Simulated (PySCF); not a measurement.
**UM06-2X/def2-SVP run of C3H6NSi (SMILES [SiH3]CC1[C]=N1)**

Aim: the vertical ionisation energy of C3H6NSi at UM06-2X/def2-SVP, from 2 runs. Input form: a Python script.

Program for the calculation: PySCF 2.14.0.

### Step 1. Starting point

C3H6NSi: 11 atoms, total charge 0, spin state doublet. SMILES: `[SiH3]CC1[C]=N1`. The coordinates come from a GFN2-xTB relaxation. This is one conformer, not always the lowest.

Bond lengths: Si1–C2 1.924 Å, C2–C3 1.480 Å, C3–C4 1.454 Å, C4–N5 1.243 Å, Si1–H6 1.463 Å, Si1–H7 1.461 Å, Si1–H8 1.463 Å, C2–H9 1.090 Å, C2–H10 1.090 Å, C3–H11 1.084 Å. Some angles: Si1–C2–C3 110.5°, C2–C3–C4 122.4°, C3–C4–N5 71.4°, Si1–C2–H9 108.7°, Si1–C2–H10 109.2°, C3–C2–H9 109.8°, C3–C2–H10 110.2°, C2–Si1–H6 107.3°, C2–Si1–H7 108.2°, C2–Si1–H8 108.3°. A long bond or contact: C3–N5 1.583 Å.

### Step 2. The energy at UM06-2X/def2-SVP

run.py reads:

```python
# [SiH3]CC1[C]=N1
from pyscf import gto, dft

mol = gto.M(
    atom='''
Si    -1.132720    -0.249630     1.064360
C      0.614030     0.157150     0.367050
C      0.676350    -0.144480    -1.080040
C      0.092280     0.731330    -2.083610
N      1.317410     0.934930    -2.043610
H     -1.088810    -0.016450     2.507690
H     -2.099950     0.627660     0.410130
H     -1.427250    -1.653530     0.778300
H      0.819920     1.214700     0.533270
H      1.360100    -0.427140     0.905750
H      0.868650    -1.174530    -1.359280
''',
    spin=1,
    charge=0,
    verbose=4,
    max_memory=1860,
    basis='def2-svp',
)

myscf = dft.UKS(mol, xc='m06-2x')
myscf.conv_tol = 1e-10
myscf.grids.level = 5
myscf.kernel()
if not myscf.converged:
    myscf = myscf.newton().run(myscf.mo_coeff, myscf.mo_occ)

e_tot = myscf.e_tot
print(f'total energy: {e_tot:.8f} hartree')
```

The run is started by

```bash
$ OMP_NUM_THREADS=1 python run.py
```

Output:

```text
PySCF version 2.14.0

[INPUT] num. atoms = 11
[INPUT] num. electrons = 45
[INPUT] charge = 0
[INPUT] spin (= nelec alpha-beta = 2S) = 1
[INPUT] symmetry False subgroup None
[INPUT] Mole.unit = angstrom
[INPUT] Symbol           X                Y                Z      unit          X                Y                Z       unit  Magmom
[INPUT]  1 Si    -1.132720000000  -0.249630000000   1.064360000000 AA   -2.140530575817  -0.471732332475   2.011348897942 Bohr   0.0
[INPUT]  2 C      0.614030000000   0.157150000000   0.367050000000 AA    1.160348532267   0.296970460475   0.693623974022 Bohr   0.0
[INPUT]  3 C      0.676350000000  -0.144480000000  -1.080040000000 AA    1.278116264350  -0.273027630477  -2.040979803575 Bohr   0.0
[INPUT]  4 C      0.092280000000   0.731330000000  -2.083610000000 AA    0.174383926775   1.382013406678  -3.937452250405 Bohr   0.0
[INPUT]  5 N      1.317410000000   0.934930000000  -2.043610000000 AA    2.489544093763   1.766761645640  -3.861863205422 Bohr   0.0
[INPUT]  6 H     -1.088810000000  -0.016450000000   2.507690000000 AA   -2.057552701688  -0.031085994749   4.738847305311 Bohr   0.0
[INPUT]  7 H     -2.099950000000   0.627660000000   0.410130000000 AA   -3.968330375280   1.186105499345   0.775033375468 Bohr   0.0
[INPUT]  8 H     -1.427250000000  -1.653530000000   0.778300000000 AA   -2.697111611285  -3.124718838752   1.470773842749 Bohr   0.0
[INPUT]  9 H      0.819920000000   1.214700000000   0.533270000000 AA    1.549424244053   2.295450323509   1.007734250447 Bohr   0.0
[INPUT] 10 H      1.360100000000  -0.427140000000   0.905750000000 AA    2.570216502021  -0.807177616847   1.711619437325 Bohr   0.0
[INPUT] 11 H      0.868650000000  -1.174530000000  -1.359280000000 AA    1.641510598103  -2.219540025085  -2.568666926599 Bohr   0.0

nuclear repulsion = 195.963134246438
number of shells = 50
number of NR pGTOs = 174
number of NR cGTOs = 104
basis = def2-svp
ecp = {}

******** <class 'pyscf.dft.uks.UKS'> ********
method = UKS
initial guess = minao
damping factor = 0
level_shift factor = 0
DIIS = <class 'pyscf.scf.diis.CDIIS'>
diis_start_cycle = 1
diis_space = 8
diis_damp = 0
SCF conv_tol = 1e-10
SCF conv_tol_grad = None
SCF max_cycles = 50
direct_scf = True
direct_scf_tol = 1e-13
number electrons alpha = 23  beta = 22
XC library pyscf.dft.libxc version 7.0.0
    S. Lehtola, C. Steigemann, M. J.T. Oliveira, and M. A.L. Marques.,  SoftwareX 7, 1–5 (2018)
XC functionals = m06-2x
    Y. Zhao and D. G. Truhlar.,  Theor. Chem. Acc. 120, 215 (2008)
    Y. Zhao and D. G. Truhlar.,  Theor. Chem. Acc. 120, 215 (2008)
radial grids:
    Treutler-Ahlrichs [JCP 102, 346 (1995); DOI:10.1063/1.469408] (M4) radial grids

becke partition: Becke, JCP 88, 2547 (1988); DOI:10.1063/1.454033
pruning grids: <function nwchem_prune>
grids dens level: 5
symmetrized grids: False
atomic radii adjust function: <function treutler_atomic_radii_adjust>
small_rho_cutoff = 0
Set gradient conv threshold to 1e-05
tot grids = 355840
init E= -462.312312394155
[... the frontier-level lines of each cycle are left out ...]

cycle= 1 E= -461.671589856628  delta_E= 0.641  |g|= 0.209  |ddm|= 2.38
cycle= 2 E= -461.677300409491  delta_E= -0.00571  |g|= 0.227  |ddm|= 0.436
cycle= 3 E= -461.699101813829  delta_E= -0.0218  |g|= 0.0614  |ddm|= 0.238
cycle= 4 E= -461.700713393909  delta_E= -0.00161  |g|= 0.0265  |ddm|= 0.0736
cycle= 5 E= -461.701121641732  delta_E= -0.000408  |g|= 0.00721  |ddm|= 0.0336
cycle= 6 E= -461.701177128718  delta_E= -5.55e-05  |g|= 0.0028  |ddm|= 0.0157
cycle= 7 E= -461.701197134935  delta_E= -2e-05  |g|= 0.00196  |ddm|= 0.00994
cycle= 8 E= -461.701205045178  delta_E= -7.91e-06  |g|= 0.000772  |ddm|= 0.00712
cycle= 9 E= -461.701207399935  delta_E= -2.35e-06  |g|= 0.000336  |ddm|= 0.00388
cycle= 10 E= -461.701207811396  delta_E= -4.11e-07  |g|= 0.000134  |ddm|= 0.00163
cycle= 11 E= -461.70120787032  delta_E= -5.89e-08  |g|= 3.59e-05  |ddm|= 0.000637
cycle= 12 E= -461.701207873752  delta_E= -3.43e-09  |g|= 1.97e-05  |ddm|= 0.000128
cycle= 13 E= -461.701207873972  delta_E= -2.2e-10  |g|= 1.96e-05  |ddm|= 3.95e-05
cycle= 14 E= -461.70120787425  delta_E= -2.78e-10  |g|= 5.79e-06  |ddm|= 3.39e-05
cycle= 15 E= -461.701207874291  delta_E= -4.14e-11  |g|= 2.83e-06  |ddm|= 1.97e-05
Extra cycle  E= -461.701207874297  delta_E= -5.46e-12  |g|= 3.08e-06  |ddm|= 6.13e-06
converged SCF energy = -461.701207874297  <S^2> = 0.75566726  2S+1 = 2.0056593
total energy: -461.70120787 hartree
```

It took 2.9 min on 1 thread of Arm Neoverse V1, shared host; peak memory 0.61 GiB.

### Step 3. The singlet cation

job.py reads:

```python
from pyscf import gto, dft

molecule = gto.M(
    atom='''
Si    -2.140531    -0.471732     2.011349
C      1.160349     0.296970     0.693624
C      1.278116    -0.273028    -2.040980
C      0.174384     1.382013    -3.937452
N      2.489544     1.766762    -3.861863
H     -2.057553    -0.031086     4.738847
H     -3.968330     1.186105     0.775033
H     -2.697112    -3.124719     1.470774
H      1.549424     2.295450     1.007734
H      2.570217    -0.807178     1.711619
H      1.641511    -2.219540    -2.568667
''',
    spin=0,
    max_memory=1860,
    verbose=3,
    charge=1,
    unit='bohr',
    basis='def2-svp',
)

myscf = dft.RKS(molecule)
myscf.xc = 'm06-2x'
myscf.grids.level = 5
myscf.conv_tol = 1e-10
myscf.kernel()
if not myscf.converged:
    myscf = myscf.newton().run(myscf.mo_coeff, myscf.mo_occ)

e_final = myscf.e_tot
print('E = %.10f Eh' % e_final)
```

The run is started by

```bash
$ OMP_NUM_THREADS=1 python job.py
```

Output:

```text
converged SCF energy = -461.368188025221
E = -461.3681880252 Eh
```

Wall time 83 s (1 thread of Arm Neoverse V1, shared host); peak memory 0.6 GiB.

### Step 4. What came out

Level: UM06-2X/def2-SVP.

```
                                           quantity          value
                      doublet C3H6NSi: total energy  -461.70121 Eh
                     doublet C3H6NSi: dipole moment         2.50 D
doublet C3H6NSi: HOMO energy (highest over α and β)       -7.85 eV
 doublet C3H6NSi: LUMO energy (lowest over α and β)       -2.47 eV
                              doublet C3H6NSi: ⟨S²⟩          0.756
                       singlet cation: total energy  -461.36819 Eh
                        singlet cation: HOMO energy      -15.92 eV
                        singlet cation: LUMO energy      -10.24 eV
                      singlet cation: HOMO–LUMO gap        5.68 eV
 vertical ionisation energy (to the singlet cation)       9.062 eV
```

In words: Removing an electron at fixed nuclei costs 9.06 eV (209 kcal/mol). Only the singlet of the ionised species was computed; a triplet could lie lower. Mulliken charges (doublet C3H6NSi) run from -0.24 on C2 to +0.42 on Si1.
